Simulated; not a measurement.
# TaOs3: which structure is lowest, part 2 of 3

Aim: relax 2 candidate structures of TaOs3 by the same steps and rank them by energy.

DFT PBE, scalar-relativistic, plane waves, PAW. The steps go on from the part before.

### Step 5. Quick check of gap, pressure and forces (candidate B)

File input.yaml:

```yaml
crystal:
  lattice:
    - [0.0, 3.1781152766, 3.1781152766]
    - [3.1781152766, 0.0, 3.1781152766]
    - [3.1781152766, 3.1781152766, 0.0]
  atoms:
    - { symbol: Ta, position: [0.0, 0.0, 0.0] }
    - { symbol: Os, position: [0.5, 0.5, 0.5] }
    - { symbol: Os, position: [0.25, 0.25, 0.25] }
    - { symbol: Os, position: [0.75, 0.75, 0.75] }
basis:
  ecutwfc: 420
kpoints:
  mp_grid: { grid: [6, 6, 6] }
hamiltonian:
  xc: pbe
scf:
  occupations: { method: gaussian, width: 0.1 }
  lower_state_search: "off"
output:
  forces: true
  stress: true
  eigenvalues: true
```

The run is started by

```console
$ dft run input.yaml --threads 1 --pin off --max-ram 2560MiB --backend cpu --events-out ev --progress --plain --runs-dir out
```

The log of the run (excerpt; [...] marks lines left out):

```text
Warning: RAYON_NUM_THREADS=1 ignored (pool sized by the plan → 1); use --threads N
[...]
Pseudopotentials: kind: paw
Pseudopotential: Ta, paw, valence charge 13, recommended cutoff 420 eV (normal), Ta.paw
Pseudopotential: Os, paw, valence charge 16, recommended cutoff 420 eV (normal), Os.paw
Functional definition: PBE
[...]
Crystal: 4 atoms, lattice volume = 64.201 Å³
[...]
--- Forces (eV/Å), atoms counted from 1 ---
  atom   1  Ta    -0.00000000     0.00000000     0.00000000
  atom   2  Os     0.00000000    -0.00000000     0.00000000
  atom   3  Os     0.00000000    -0.00000000    -0.00000000
  atom   4  Os     0.00000000    -0.00000000    -0.00000000
[...]
--- Stress (GPa, compression-positive) ---
      -10.494123      -0.000000      -0.000000
        0.000000     -10.494123      -0.000000
        0.000000       0.000000     -10.494123
  P = ⅓ Tr σ = -10.4941 GPa (-104.941 kbar)
--- Band table (eV; the first three rows and the last of 16) ---
[...]
```

Wall time 1.8 s (1 thread of Arm Neoverse V2, shared host); peak memory 0.33 GiB.

Read-out: pressure -10.5 GPa, largest force 0.00 eV/Å, gap on this mesh none (metal). Stress or forces are large, so a loose relaxation on a coarse mesh comes first.

### Step 6. A loose first relaxation (candidate B)

input.yaml, as its differences from that of step 5:

```diff
@@ -23 +23,6 @@
   eigenvalues: true
+relax:
+  adjacent_minimum: "off"
+  f_tol: 0.04
+  max_steps: 70
+  cell: { stress_tol: 0.4 }
```

The run is started by

```console
$ dft run input.yaml --threads 1 --pin off --max-ram 2560MiB --backend cpu --events-out ev --progress --plain --runs-dir out
```

The log of the run:

```text
Warning: RAYON_NUM_THREADS=1 ignored (pool sized by the plan → 1); use --threads N
[... 9 set-up lines as earlier in the session ...]
Crystal: 4 atoms, lattice volume = 64.201 Å³
Basis set: ecut = 420 eV, 1243 PW (Γ), exchange–correlation on 64×64×64 points (8 copies of the dense FFT grid, shifted against one another)
Bands: 37, of which v1, the nominal top of the filled ones, is band 31 counted from 1 (30 counted from 0)
Symmetry: 48 space group operations
Space group: Fm-3m (ITA 225), of the structure as read, at distance tolerance 4.0e-5 Å
k-points: 16 of 216
[... 8 set-up lines as earlier in the session ...]
SCF iter   1: F=—  HF=-44084.315415 eV  |F-HF|=—  |Δ(HF+E_count)|=         —  Δρ=7.21e-3  dr2=4.98e-2  ethr=1.77e-3  ⟨swp⟩=4.9  Hψ=1897  notcnv=0
preconditioner: auto → Kerker (q_TF=auto, 2.705 Å⁻¹)  [metal: Δε(μ)=0.075 eV  Ē_g=5.032 eV  σ=0.100 eV  W_gap=0.38  n_scr=14 (ndim 8)  ℏωp=25.0 eV  f_vac=0.000  D(μ)=6.51/eV (n_scr^D=64)]
SCF iter   2: F=—  HF=-44084.313767 eV  |F-HF|=—  |Δ(HF+E_count)|=   1.65e-3  Δρ=3.72e-3  dr2=1.38e-2  ethr=8.17e-5  ⟨swp⟩=1.0  Hψ=720  notcnv=0
SCF iter   3: F=—  HF=-44084.312836 eV  |F-HF|=—  |Δ(HF+E_count)|=   9.31e-4  Δρ=4.81e-4  dr2=9.39e-5  ethr=2.26e-5  ⟨swp⟩=2.1  Hψ=748  notcnv=0
SCF iter   4: F=—  HF=-44084.312833 eV  |F-HF|=—  |Δ(HF+E_count)|=   3.98e-6  Δρ=7.52e-5  dr2=5.26e-6  ethr=1.54e-7  ⟨swp⟩=2.1  Hψ=819  notcnv=0
iter 5 did not close the SCF: its close was put off for the readings that it lacked (scf_convergence_deferred on its scf_iter line)
SCF iter   5: F=-44084.312832 eV  HF=-44084.312832 eV  |F-HF|=1.05e-8  |Δ(HF+E_count)|=   4.61e-7  Δρ=1.61e-5  dr2=7.54e-8  ethr=8.62e-9  ⟨swp⟩=2.0  Hψ=757  notcnv=0
SCF iter   6: F=-44084.312832 eV  HF=-44084.312832 eV  |F-HF|=3.64e-11  |Δ(HF+E_count)|=   2.00e-8  Δρ=2.22e-6  dr2=1.82e-9  ethr=1.24e-10  ⟨swp⟩=4.0  Hψ=2040  notcnv=0
SCF 1 converged in 6 iterations: F = -44084.312832 eV  dr2 = 1.82e-9
relax step   1: F+E_penalty+E_count = -44084.31283207 eV  Δ(F+E_penalty+E_count) = +0.000e0 eV  max|allowed force component| = 1.619e-17 eV/Å  Δτ_max = 0.0000 Å  P = -10.494 GPa  Ω = 64.201 Å³  (6 SCF iters, dr2 threshold 1.00e-7 eV, accepted)
Crystal: 4 atoms, lattice volume = 55.357 Å³
Basis set: ecut = 420 eV, 1067 PW (Γ), exchange–correlation on 64×64×64 points (8 copies of the dense FFT grid, shifted against one another)
[... 2 set-up lines as earlier in the session ...]
iter 1 solved again at ethr=7.23e-4 eV; its pass at ethr=3.10e-3 eV (dr2=4.41e-1 eV) is discarded
SCF iter   1: F=—  HF=-44083.643652 eV  |F-HF|=—  |Δ(HF+E_count)|=         —  Δρ=1.97e-2  dr2=4.42e-1  ethr=7.23e-4  ⟨swp⟩=1.0  Hψ=3003  notcnv=0
preconditioner: auto → Kerker (q_TF=auto, 2.773 Å⁻¹)  [metal: Δε(μ)=0.025 eV  Ē_g=5.978 eV  σ=0.100 eV  W_gap=0.14  n_scr=14 (ndim 8)  ℏωp=26.9 eV  f_vac=0.000  D(μ)=4.08/eV (n_scr^D=58)]
SCF iter   2: F=—  HF=-44083.595622 eV  |F-HF|=—  |Δ(HF+E_count)|=   4.80e-2  Δρ=1.05e-2  dr2=1.30e-1  ethr=7.23e-4  ⟨swp⟩=1.4  Hψ=607  notcnv=0
SCF iter   3: F=—  HF=-44083.573976 eV  |F-HF|=—  |Δ(HF+E_count)|=   2.16e-2  Δρ=1.30e-3  dr2=1.03e-3  ethr=2.13e-4  ⟨swp⟩=2.0  Hψ=811  notcnv=0
SCF iter   4: F=—  HF=-44083.573732 eV  |F-HF|=—  |Δ(HF+E_count)|=   2.44e-4  Δρ=1.54e-4  dr2=4.62e-6  ethr=1.69e-6  ⟨swp⟩=2.0  Hψ=811  notcnv=0
SCF iter   5: F=—  HF=-44083.573740 eV  |F-HF|=—  |Δ(HF+E_count)|=   8.53e-6  Δρ=3.07e-5  dr2=4.39e-7  ethr=7.57e-9  ⟨swp⟩=2.1  Hψ=973  notcnv=0
SCF iter   6: F=-44083.573740 eV  HF=-44083.573740 eV  |F-HF|=1.82e-9  |Δ(HF+E_count)|=   5.97e-8  Δρ=4.54e-6  dr2=4.31e-9  ethr=6.56e-10  ⟨swp⟩=5.7  Hψ=2147  notcnv=0
SCF 2 converged in 6 iterations: F = -44083.573740 eV  dr2 = 4.31e-9
relax step   2: F+E_penalty+E_count = -44083.57374022 eV  Δ(F+E_penalty+E_count) = +7.391e-1 eV  max|allowed force component| = 2.359e-16 eV/Å  Δτ_max = 0.0000 Å  P = +44.741 GPa  Ω = 55.357 Å³  energy of the carried Pulay correction = +4.158e-3 eV  (6 SCF iters, dr2 threshold 4.00e-7 eV, rejected (line search))
Crystal: 4 atoms, lattice volume = 62.310 Å³
iter 1 solved again at ethr=7.62e-4 eV; its pass at ethr=3.10e-3 eV (dr2=4.65e-1 eV) is discarded
SCF iter   1: F=—  HF=-44084.453459 eV  |F-HF|=—  |Δ(HF+E_count)|=         —  Δρ=1.82e-2  dr2=4.54e-1  ethr=7.62e-4  ⟨swp⟩=1.0  Hψ=2553  notcnv=0
preconditioner: auto → Kerker (q_TF=auto, 2.719 Å⁻¹)  [metal: Δε(μ)=0.052 eV  Ē_g=5.280 eV  σ=0.100 eV  W_gap=0.28  n_scr=14 (ndim 8)  ℏωp=25.3 eV  f_vac=0.000  D(μ)=6.23/eV (n_scr^D=64)]
SCF iter   2: F=—  HF=-44084.407841 eV  |F-HF|=—  |Δ(HF+E_count)|=   4.56e-2  Δρ=9.44e-3  dr2=1.30e-1  ethr=7.44e-4  ⟨swp⟩=1.2  Hψ=596  notcnv=0
SCF iter   3: F=—  HF=-44084.389394 eV  |F-HF|=—  |Δ(HF+E_count)|=   1.84e-2  Δρ=1.24e-3  dr2=4.61e-4  ethr=2.14e-4  ⟨swp⟩=2.0  Hψ=795  notcnv=0
SCF iter   4: F=—  HF=-44084.389405 eV  |F-HF|=—  |Δ(HF+E_count)|=   1.05e-5  Δρ=1.74e-4  dr2=3.55e-5  ethr=7.56e-7  ⟨swp⟩=2.5  Hψ=1003  notcnv=0
SCF iter   5: F=—  HF=-44084.389387 eV  |F-HF|=—  |Δ(HF+E_count)|=   1.81e-5  Δρ=3.22e-5  dr2=6.14e-7  ethr=5.81e-8  ⟨swp⟩=2.1  Hψ=736  notcnv=0
SCF iter   6: F=—  HF=-44084.389397 eV  |F-HF|=—  |Δ(HF+E_count)|=   1.00e-5  Δρ=4.35e-6  dr2=6.85e-9  ethr=1.01e-9  ⟨swp⟩=2.0  Hψ=796  notcnv=0
SCF iter   7: F=-44084.389397 eV  HF=-44084.389397 eV  |F-HF|=2.91e-11  |Δ(HF+E_count)|=   1.62e-9  Δρ=6.84e-7  dr2=1.93e-10  ethr=4.20e-12  ⟨swp⟩=4.8  Hψ=1996  notcnv=0
SCF 3 converged in 7 iterations: F = -44084.389397 eV  dr2 = 1.93e-10
relax step   3: F+E_penalty+E_count = -44084.38939666 eV  Δ(F+E_penalty+E_count) = -7.656e-2 eV  max|allowed force component| = 1.399e-16 eV/Å  Δτ_max = 0.0000 Å  P = -2.101 GPa  Ω = 62.310 Å³  energy of the carried Pulay correction = +8.399e-4 eV  (7 SCF iters, accepted)
Crystal: 4 atoms, lattice volume = 61.854 Å³
iter 1 solved again at ethr=2.77e-6 eV; its pass at ethr=3.10e-3 eV (dr2=1.69e-3 eV) is discarded
SCF iter   1: F=—  HF=-44084.392636 eV  |F-HF|=—  |Δ(HF+E_count)|=         —  Δρ=1.12e-3  dr2=1.68e-3  ethr=2.77e-6  ⟨swp⟩=2.8  Hψ=2359  notcnv=0
preconditioner: auto → Kerker (q_TF=auto, 2.722 Å⁻¹)  [metal: Δε(μ)=0.075 eV  Ē_g=5.270 eV  σ=0.100 eV  W_gap=0.39  n_scr=14 (ndim 8)  ℏωp=25.4 eV  f_vac=0.000  D(μ)=5.92/eV (n_scr^D=64)]
SCF iter   2: F=—  HF=-44084.392470 eV  |F-HF|=—  |Δ(HF+E_count)|=   1.66e-4  Δρ=5.74e-4  dr2=4.67e-4  ethr=2.76e-6  ⟨swp⟩=1.2  Hψ=596  notcnv=0
SCF iter   3: F=—  HF=-44084.392401 eV  |F-HF|=—  |Δ(HF+E_count)|=   6.89e-5  Δρ=7.70e-5  dr2=4.55e-6  ethr=7.66e-7  ⟨swp⟩=1.9  Hψ=693  notcnv=0
SCF iter   4: F=—  HF=-44084.392402 eV  |F-HF|=—  |Δ(HF+E_count)|=   1.36e-6  Δρ=1.05e-5  dr2=3.42e-8  ethr=7.47e-9  ⟨swp⟩=2.0  Hψ=802  notcnv=0
iter 5 did not close the SCF: its close was put off for the readings that it lacked (scf_convergence_deferred on its scf_iter line)
SCF iter   5: F=-44084.392402 eV  HF=-44084.392402 eV  |F-HF|=8.73e-10  |Δ(HF+E_count)|=   2.28e-9  Δρ=1.49e-6  dr2=1.58e-9  ethr=5.60e-11  ⟨swp⟩=1.9  Hψ=797  notcnv=0
SCF iter   6: F=-44084.392402 eV  HF=-44084.392402 eV  |F-HF|=2.91e-11  |Δ(HF+E_count)|=  1.02e-10  Δρ=2.23e-7  dr2=1.33e-11  ethr=2.58e-12  ⟨swp⟩=1.0  Hψ=1443  notcnv=0
SCF 4 converged in 6 iterations: F = -44084.392402 eV  dr2 = 1.33e-11
relax step   4: F+E_penalty+E_count = -44084.39240214 eV  Δ(F+E_penalty+E_count) = -3.005e-3 eV  max|allowed force component| = 1.793e-16 eV/Å  Δτ_max = 0.0000 Å  P = +0.148 GPa  Ω = 61.854 Å³  energy of the carried Pulay correction = +1.046e-3 eV  (6 SCF iters, dr2 threshold 4.00e-7 eV, accepted)
Basis set: ecut = 420 eV, 1243 PW (Γ), exchange–correlation on 60×60×60 points (8 copies of the dense FFT grid, shifted against one another)
[... 1 set-up line as earlier in the session ...]
iter 1 solved again at ethr=3.30e-8 eV; its pass at ethr=3.10e-3 eV (dr2=2.01e-5 eV) is discarded
SCF iter   1: F=—  HF=-44084.391305 eV  |F-HF|=—  |Δ(HF+E_count)|=         —  Δρ=1.02e-4  dr2=9.61e-7  ethr=3.30e-8  ⟨swp⟩=3.8  Hψ=3534  notcnv=0
preconditioner: auto → Kerker (q_TF=auto, 2.722 Å⁻¹)  [metal: Δε(μ)=0.075 eV  Ē_g=5.273 eV  σ=0.100 eV  W_gap=0.40  n_scr=14 (ndim 8)  ℏωp=25.4 eV  f_vac=0.000  D(μ)=5.96/eV (n_scr^D=64)]
SCF iter   2: F=—  HF=-44084.391302 eV  |F-HF|=—  |Δ(HF+E_count)|=   3.76e-6  Δρ=5.41e-5  dr2=2.60e-7  ethr=1.57e-9  ⟨swp⟩=1.8  Hψ=896  notcnv=0
iter 3 did not close the SCF: its close was put off for the readings that it lacked (scf_convergence_deferred on its scf_iter line)
SCF iter   3: F=-44084.391302 eV  HF=-44084.391302 eV  |F-HF|=2.18e-10  |Δ(HF+E_count)|=   5.20e-8  Δρ=1.96e-6  dr2=7.52e-10  ethr=4.27e-10  ⟨swp⟩=2.9  Hψ=1045  notcnv=0
iter 4 did not close the SCF: its close was put off for the readings that it lacked (scf_convergence_deferred on its scf_iter line)
SCF iter   4: F=-44084.391302 eV  HF=-44084.391302 eV  |F-HF|=5.09e-11  |Δ(HF+E_count)|=  2.76e-10  Δρ=4.36e-7  dr2=9.58e-11  ethr=1.23e-12  ⟨swp⟩=2.2  Hψ=1022  notcnv=0
iter 5 did not close the SCF: its close was put off for the readings that it lacked (scf_convergence_deferred on its scf_iter line)
SCF iter   5: F=-44084.391302 eV  HF=-44084.391302 eV  |F-HF|=0.00e0  |Δ(HF+E_count)|=  1.46e-11  Δρ=5.34e-8  dr2=1.26e-12  ethr=1.00e-12  ⟨swp⟩=1.0  Hψ=592  notcnv=0
iter 6 did not close the SCF: its close was put off for the readings that it lacked (scf_convergence_deferred on its scf_iter line)
SCF iter   6: F=-44084.391302 eV  HF=-44084.391302 eV  |F-HF|=7.28e-12  |Δ(HF+E_count)|=  2.18e-11  Δρ=1.23e-8  dr2=5.03e-14  ethr=1.00e-12  ⟨swp⟩=1.0  Hψ=592  notcnv=0
SCF iter   7: F=-44084.391302 eV  HF=-44084.391302 eV  |F-HF|=1.46e-11  |Δ(HF+E_count)|=  1.46e-11  Δρ=1.91e-9  dr2=1.06e-15  ethr=1.00e-12  ⟨swp⟩=1.0  Hψ=1248  notcnv=0
SCF 5 converged in 7 iterations: F = -44084.391302 eV  dr2 = 1.06e-15
relax step   5: F+E_penalty+E_count = -44084.39130173 eV  Δ(F+E_penalty+E_count) = +1.100e-3 eV  max|allowed force component| = 1.758e-16 eV/Å  Δτ_max = 0.0000 Å  P = +0.159 GPa  Ω = 61.854 Å³  stress off target by 1.59e-1 GPa  SCF on the basis re-selected at this cell (its energy is not comparable with the rows above)  (7 SCF iters)
basis re-selected at this cell: Δ(F+E_penalty+E_count) = +1.100e-3 eV, ΔP = +0.011 GPa vs the last step (what re-selecting the basis moved, of the pressure what is left beyond the Pulay correction that the steps carried, after the strain that the cell walked since its last selection, with what the two solves' SCF thresholds leave and, on support functions, any second-order correction that the steps lacked; it is no measure of the basis error at this ecutwfc). The dense FFT grid was sized anew with the basis: this SCF ran on 30×30×30 points, the steps before it on 32×32×32, so part of this shift can come from that change (see relax.cell in the input reference). This SCF's stress stands 1.59e-1 GPa from its target on what of the cell is left free (relax.cell.stress_tol is 4.00e-1 GPa) and its largest allowed force component is 1.76e-16 eV/Å (relax.f_tol is 4.00e-2 eV/Å): within both
SCF converged after 7 iterations
Free energy (F): -44084.391302 eV
Harris-Foulkes:  -44084.391302 eV  (|F-HF|=1.46e-11)
Internal energy: -44084.361525 eV  (E = F + TS)
E sigma→0 (E₀):  -44084.376414 eV
Entropy (-TS):   -0.029776 eV (-7.444 meV/atom)
Fermi energy:    23.271518 eV
--- Per-component energies (eV) ---
  E_band       = -375.076215
  E_kinetic    = 2052.196570
  E_local      = -3163.890749  (includes V_loc(G=0)·N_el)
  E_nonlocal   = 8.551203
  E_hartree    = 1262.296347
  E_xc         = -1017.732223
  E_vxc        = -1054.971127  (∫ρ·V_xc dr)
  E_paw        = -35432.062684  (= ΣΔE_a)
  E_vpaw       = -741.554768  (= ΣTr[D̂ρ^β])
  E_aug_tail   = -0.000039  (compensation charges beyond the density's cutoff)
  E_ewald      = -7793.719949
  E_smearing   = -0.029776  (= −TS)
  E_closure    = 0.000000  (closes the sum)
  Σ components = -44084.391302   (vs F -44084.391302, Δ=0.00e0)
--- Forces (eV/Å), atoms counted from 1 ---
  atom   1  Ta     0.00000000    -0.00000000    -0.00000000
  atom   2  Os     0.00000000    -0.00000000    -0.00000000
  atom   3  Os    -0.00000000    -0.00000000    -0.00000000
  atom   4  Os     0.00000000     0.00000000     0.00000000
  max |Σ_I F_I| component: 1.85e-17 eV/Å
--- Stress (GPa, compression-positive) ---
        0.159220       0.000000      -0.000000
        0.000000       0.159220       0.000000
       -0.000000       0.000000       0.159220
  P = ⅓ Tr σ = 0.1592 GPa (1.592 kbar)
--- Band table (eV; the first three rows and the last of 16) ---
  k-point 0: bands = ["-63.2027", "-63.1794", "-63.0121", "-44.7860", "-22.7311", "-22.7311", "-22.7311", "-22.6835", "-22.6835", "-22.6835", "-22.3166", "-22.3166", "-22.3166", "-11.3460", "-11.3460", "-11.3460", "13.1101", "16.7507", "16.7507", "19.1491", "19.1491", "19.1491", "19.3792", "19.3792", "19.3792", "20.9180", "20.9180", "20.9180", "23.4375", "23.4375", "23.8525", "23.8525", "26.7118", "26.7118", "26.7118", "26.7701", "26.7701"]
  k-point 1: bands = ["-63.2000", "-63.1803", "-63.0140", "-44.7861", "-22.7674", "-22.7568", "-22.7568", "-22.6639", "-22.6639", "-22.6308", "-22.3328", "-22.3106", "-22.3106", "-11.3490", "-11.3450", "-11.3450", "13.5890", "17.0558", "17.0558", "18.3280", "18.9065", "18.9065", "19.5012", "19.6000", "19.6000", "20.7289", "20.7289", "21.2832", "23.3238", "23.3238", "23.8468", "23.8468", "24.5958", "26.2004", "26.2004", "26.5427", "26.5427"]
  k-point 2: bands = ["-63.1937", "-63.1827", "-63.0180", "-44.7865", "-22.7883", "-22.7883", "-22.7716", "-22.6448", "-22.6448", "-22.6064", "-22.3530", "-22.2987", "-22.2987", "-11.3543", "-11.3430", "-11.3430", "14.8672", "17.8754", "17.8754", "17.9965", "18.3684", "18.8343", "18.8343", "19.5469", "19.5469", "20.1322", "20.1322", "21.1158", "23.1066", "23.2449", "23.2449", "23.8404", "23.8404", "25.3228", "25.3228", "26.1067", "26.1067"]
  k-point 15: bands = ["-63.1867", "-63.1847", "-63.0230", "-44.7869", "-22.8812", "-22.8297", "-22.7072", "-22.6920", "-22.5678", "-22.5613", "-22.3778", "-22.3015", "-22.2764", "-11.3578", "-11.3415", "-11.3347", "16.5818", "16.6446", "17.1920", "17.3718", "18.9765", "18.9845", "19.4120", "19.8863", "20.0921", "20.4705", "21.0869", "21.5395", "22.3132", "22.5791", "23.0630", "23.4341", "24.2357", "24.6176", "24.7261", "25.6543", "26.5809"]
--- Relaxed structure (4 steps of the walk, 3 accepted, 1 SCFs on fresh bases) ---
  F+E_penalty+E_count = -44084.39130173 eV   max|allowed force component| = 1.758e-16 eV/Å   (the final SCF, on the basis selected at the relaxed cell)
  cell:  # Å, volume = 61.8543 Å³
    - [7.881903613385366e-34, 3.138918206220659, 3.138918206220659]
    - [3.138918206220659, 1.9107645123358464e-34, 3.138918206220659]
    - [3.138918206220659, 3.138918206220659, 1.8948414747330472e-34]
  atoms:
    - { symbol: Ta, position: [-2.843310308415613e-36, 7.0002039341992e-36, -7.473639488954222e-36] }
    - { symbol: Os, position: [0.5, 0.5, 0.5] }
    - { symbol: Os, position: [0.25, 0.25, 0.25] }
    - { symbol: Os, position: [0.7500000000000001, 0.7500000000000001, 0.7500000000000001] }
```

It took 10 s on 1 thread of Arm Neoverse V2, shared host; peak memory 0.35 GiB.

Step by step:

```
step  energy from step 1 (eV/cell)  largest force component (eV/Å)  pressure (GPa)  volume (Å³)
   1                        0.0000                          0.0000          -10.49        64.20
   2                        0.7391                          0.0000           44.74        55.36
   3                       -0.0766                          0.0000           -2.10        62.31
   4                       -0.0796                          0.0000            0.15        61.85
   5                       -0.0785                          0.0000            0.16        61.85
```

Step 1 is the start. Step 5 repeats the geometry before it on a plane-wave basis chosen anew for that cell, so its energy need not be comparable with the rows above. Step 2 was tried and not accepted.

Lengths and angles in the start's conventional setting:

|  | before | after | change |
| --- | --- | --- | --- |
| a (Å) | 6.356 | 6.278 | -1.2 % |
| b (Å) | 6.356 | 6.278 | -1.2 % |
| c (Å) | 6.356 | 6.278 | -1.2 % |
| volume (Å³/atom) | 16.05 | 15.46 | -3.7 % |
| shortest distance (Å) | 2.752 | 2.718 | -1.2 % |
| space group (0.01 Å) | Fm-3m | Fm-3m | same |

The run keeps the 48 symmetry operations of the start, so it could not have lowered the symmetry.

(Continued in part 3 of 3.)
